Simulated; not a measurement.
# BGeH7Si: inputs that go wrong

Aim: try 3 inputs for BGeH7Si as typed, read how each ends, and find what has to change.

Method: the settings change from run to run; program: unnamed code, Gaussian basis.

## 1. The relaxed structure

An earlier PBE0-D4 in a triple-zeta def2 set relaxation fixed the geometry.

SMILES `[BH2][GeH2][SiH3]`, 10 atoms, charge 0, spin multiplicity 1.

Atoms are counted from 1 here; the program's logs count them from 0.

Bond lengths: B1–Ge2 2.040 Å, B1–H4 1.194 Å, B1–H5 1.194 Å, Ge2–Si3 2.394 Å, Ge2–H6 1.540 Å, Ge2–H7 1.540 Å, Si3–H8 1.487 Å, Si3–H9 1.487 Å, Si3–H10 1.487 Å. Angles: Ge2–B1–H4 120.6°, Ge2–B1–H5 120.5°, H4–B1–H5 118.8°, B1–Ge2–Si3 105.9°, B1–Ge2–H6 114.2°, B1–Ge2–H7 114.1°, Si3–Ge2–H6 106.8°, Si3–Ge2–H7 106.8°, H6–Ge2–H7 108.4°, Ge2–Si3–H8 110.0°, Ge2–Si3–H9 110.3°, Ge2–Si3–H10 110.3°, H8–Si3–H9 108.8°, H8–Si3–H10 108.8°, H9–Si3–H10 108.6°.

## 2. Try 1

Input file in.yaml:

```yaml
crystal:
  periodic: [true, true, true]
  atoms:
    - {symbol: B, position_ang: [-1.839176, 0.598849, -0.375972]}
    - {symbol: Ge, position_ang: [0.147276, 0.975459, -0.102858]}
    - {symbol: Si, position_ang: [1.163640, -1.147907, 0.334381]}
    - {symbol: H, position_ang: [-2.587789, 0.578093, 0.554492]}
    - {symbol: H, position_ang: [-2.258717, 0.314464, -1.457451]}
    - {symbol: H, position_ang: [0.459498, 1.876651, 1.106188]}
    - {symbol: H, position_ang: [0.853069, 1.560774, -1.340174]}
    - {symbol: H, position_ang: [2.628666, -0.980172, 0.523932]}
    - {symbol: H, position_ang: [0.586284, -1.751600, 1.564472]}
    - {symbol: H, position_ang: [0.930350, -2.075610, -0.804010]}
basis:
  gaussian: {orbitals: cc-pVTZ}
magnetization: {spin_polarized: true, initial_magnetization: 0}
hamiltonian: {xc: {name: revPBE0}, dispersion: d3bjatm}
output: {forces: true}
```

The run is started by

```
> dft run in.yaml --threads 2 --pin off --events-out ev --progress --plain --max-ram 4352MiB
```

Log:

```text
Error: YAML parse error: error: line 2 column 3: crystal: missing field `lattice` (a structure is typed as `lattice` and `atoms`, a molecule's as `atoms` in Å alone, or read from a run's directory, `checkpoint`)
 --> <input>:2:3
  |
1 | crystal:
2 |   periodic: [true, true, true]
  |   ^ crystal: missing field `lattice` (a structure is typed as `lattice` and `atoms`, a molecule's as `atoms` in Å alone, or read from a run's directory, `checkpoint`)
3 |   atoms:
4 |     - {symbol: B, position_ang: [-1.839176, 0.598849, -0.375972]}
  |
```

It took 0.05 s on 2 threads of Intel Xeon Platinum 8259CL at 2.50GHz, shared host.

Diagnosis: Refused before any calculation. The molecule is marked periodic without a cell. To mend it, set periodic to false, or give a lattice.

## 3. Try 2

Input file in.yaml:

```yaml
crystal:
  periodic: [false, false, false]
  atoms:
    - {symbol: B, position_ang: [-1.860032, 0.888970, -0.344530]}
    - {symbol: Ge, position_ang: [0.254313, 1.018382, -0.162004]}
    - {symbol: Si, position_ang: [1.140520, -1.184978, 0.475040]}
    - {symbol: H, position_ang: [-2.572148, 0.454124, 0.623393]}
    - {symbol: H, position_ang: [-2.343531, 0.298848, -1.180661]}
    - {symbol: H, position_ang: [0.399722, 1.921538, 1.128985]}
    - {symbol: H, position_ang: [0.961421, 1.375697, -1.500111]}
    - {symbol: H, position_ang: [2.583278, -0.937185, 0.446392]}
    - {symbol: H, position_ang: [0.586478, -1.754368, 1.683634]}
    - {symbol: H, position_ang: [0.815506, -1.969204, -1.012956]}
basis:
  gaussian: {orbitals: cc-pVDZ}
hamiltonian: {xc: {name: CCSD(T)}, dispersion: d3bjatm, pseudopotentials: {relativity: none}}
output: {forces: true}
```

Launched as before.

Log:

```text
Error: YAML parse error: error: line 16 column 19: hamiltonian.xc: no functional is named "CCSD(T)"; the names, which are not case-sensitive, are SVWN5, SPW92, PBE, PBE0, PBEsol, revPBE, revPBE0, RPBE, rPW86-PBE, HSE06, wPBEh, LC-wPBE, HISS, HF, BLYP, B3LYP, B3LYP5, BHLYP, CAM-B3LYP, r2SCAN, r2SCANh, r2SCAN0, r2SCAN50, B97, wB97, wB97X, wB97X-V, B97M-V, wB97M-V, B2PLYP, B2GP-PLYP, PBE0-DH, PBE-QIDH
  --> <input>:16:19
   |
14 | basis:
15 |   gaussian: {orbitals: cc-pVDZ}
16 | hamiltonian: {xc: {name: CCSD(T)}, dispersion: d3bjatm, pseudopotentials: {relativi…
   |                   ^ hamiltonian.xc: no functional is named "CCSD(T)"; the names, which are not case-sensitive, are SVWN5, SPW92, PBE, PBE0, PBEsol, revPBE, revPBE0, RPBE, rPW86-PBE, HSE06, wPBEh, LC-wPBE, HISS, HF, BLYP, B3LYP, B3LYP5, BHLYP, CAM-B3LYP, r2SCAN, r2SCANh, r2SCAN0, r2SCAN50, B97, wB97, wB97X, wB97X-V, B97M-V, wB97M-V, B2PLYP, B2GP-PLYP, PBE0-DH, PBE-QIDH
17 | output: {forces: true}
   |
```

Run time: 0.05 s. Hardware: 2 threads of Intel Xeon Platinum 8259CL at 2.50GHz, shared host.

**Diagnosis.** The program refused the input. The method's name isn't one that the program takes here. Its coordinates are also moved off the relaxed structure. Cure: set xc to hf, put the coupled-cluster method under correlation, and drop any dispersion key.

## 4. Try 3

Input file in.yaml:

```yaml
crystal:
  periodic: [false, false, false]
  atoms:
    - {symbol: B, position_ang: [-1.820613, 0.625379, -0.405081]}
    - {symbol: Ge, position_ang: [0.130952, 0.922050, -0.094807]}
    - {symbol: Si, position_ang: [1.169212, -1.149033, 0.372163]}
    - {symbol: H, position_ang: [-2.656609, 0.553281, 0.527462]}
    - {symbol: H, position_ang: [-2.245522, 0.332711, -1.477341]}
    - {symbol: H, position_ang: [0.437443, 1.835155, 1.095559]}
    - {symbol: H, position_ang: [0.876401, 1.541715, -1.368577]}
    - {symbol: H, position_ang: [2.626548, -1.027597, 0.526357]}
    - {symbol: H, position_ang: [0.607650, -1.717001, 1.541179]}
    - {symbol: H, position_ang: [0.946460, -2.086651, -0.771464]}
basis:
  gaussian: {orbitals: def2-mTZVPP, final_grid: {core_spheres: 1, valence_spheres: 1, degree: 3}}
hamiltonian: {xc: {name: r2SCAN}}
accuracy: high
```

The command is unchanged.

Log, cut to the lines that bear on the results:

```text
Functional definition: r2SCAN
  name "r2SCAN"
  cite "Furness, Kaplan, Ning, Perdew & Sun, J. Phys. Chem. Lett. 11, 8208 (2020) doi:10.1021/acs.jpclett.0c02405"
  cite "Furness, Kaplan, Ning, Perdew & Sun, J. Phys. Chem. Lett. 11, 9248 (2020) doi:10.1021/acs.jpclett.0c03077"
  parent r2scan
[...]
2461 factors; integrals over basis functions are off by at most 5.5e-9 eV
[...]
mean field -65339.54758459 eV, -2401.1840849977 hartree, gradient 2.9e-8 eV, S^2 0.000000; 2 other end points of the search recorded, 0 dependent functions left out
reference -65339.54758795 eV, -2401.1840851209 hartree; 29, 29 occupied and 88, 88 virtual orbitals, 2461 factors
Total energy: -65339.54758795 eV, -2401.1840851209 hartree
```

It took 18 s on 2 threads of Intel Xeon Platinum 8259CL at 2.50GHz, shared host; peak memory 0.34 GiB.

Diagnosis: The run converged, but a converged run isn't a right one. The integration grid is far too coarse. Its coordinates are also moved off the relaxed structure. Its energy carries the error of the grid. Fix: drop final_grid and take the default grid.

## 5. Summary

```
try               level      ended                                                    cause    time
  1     revPBE0/cc-pVTZ    refused           the molecule is marked periodic without a cell  0.05 s
  2     CCSD(T)/cc-pVDZ    refused  the method's name isn't one that the program takes here  0.05 s
  3  r2SCAN/def2-mTZVPP  converged                   the integration grid is far too coarse    18 s
```

2 refused, 1 converged. A refusal costs next to no computing time. The dangerous case is the input that converges on a wrong geometry, charge, spin, basis or grid: often only a look at the input shows it.
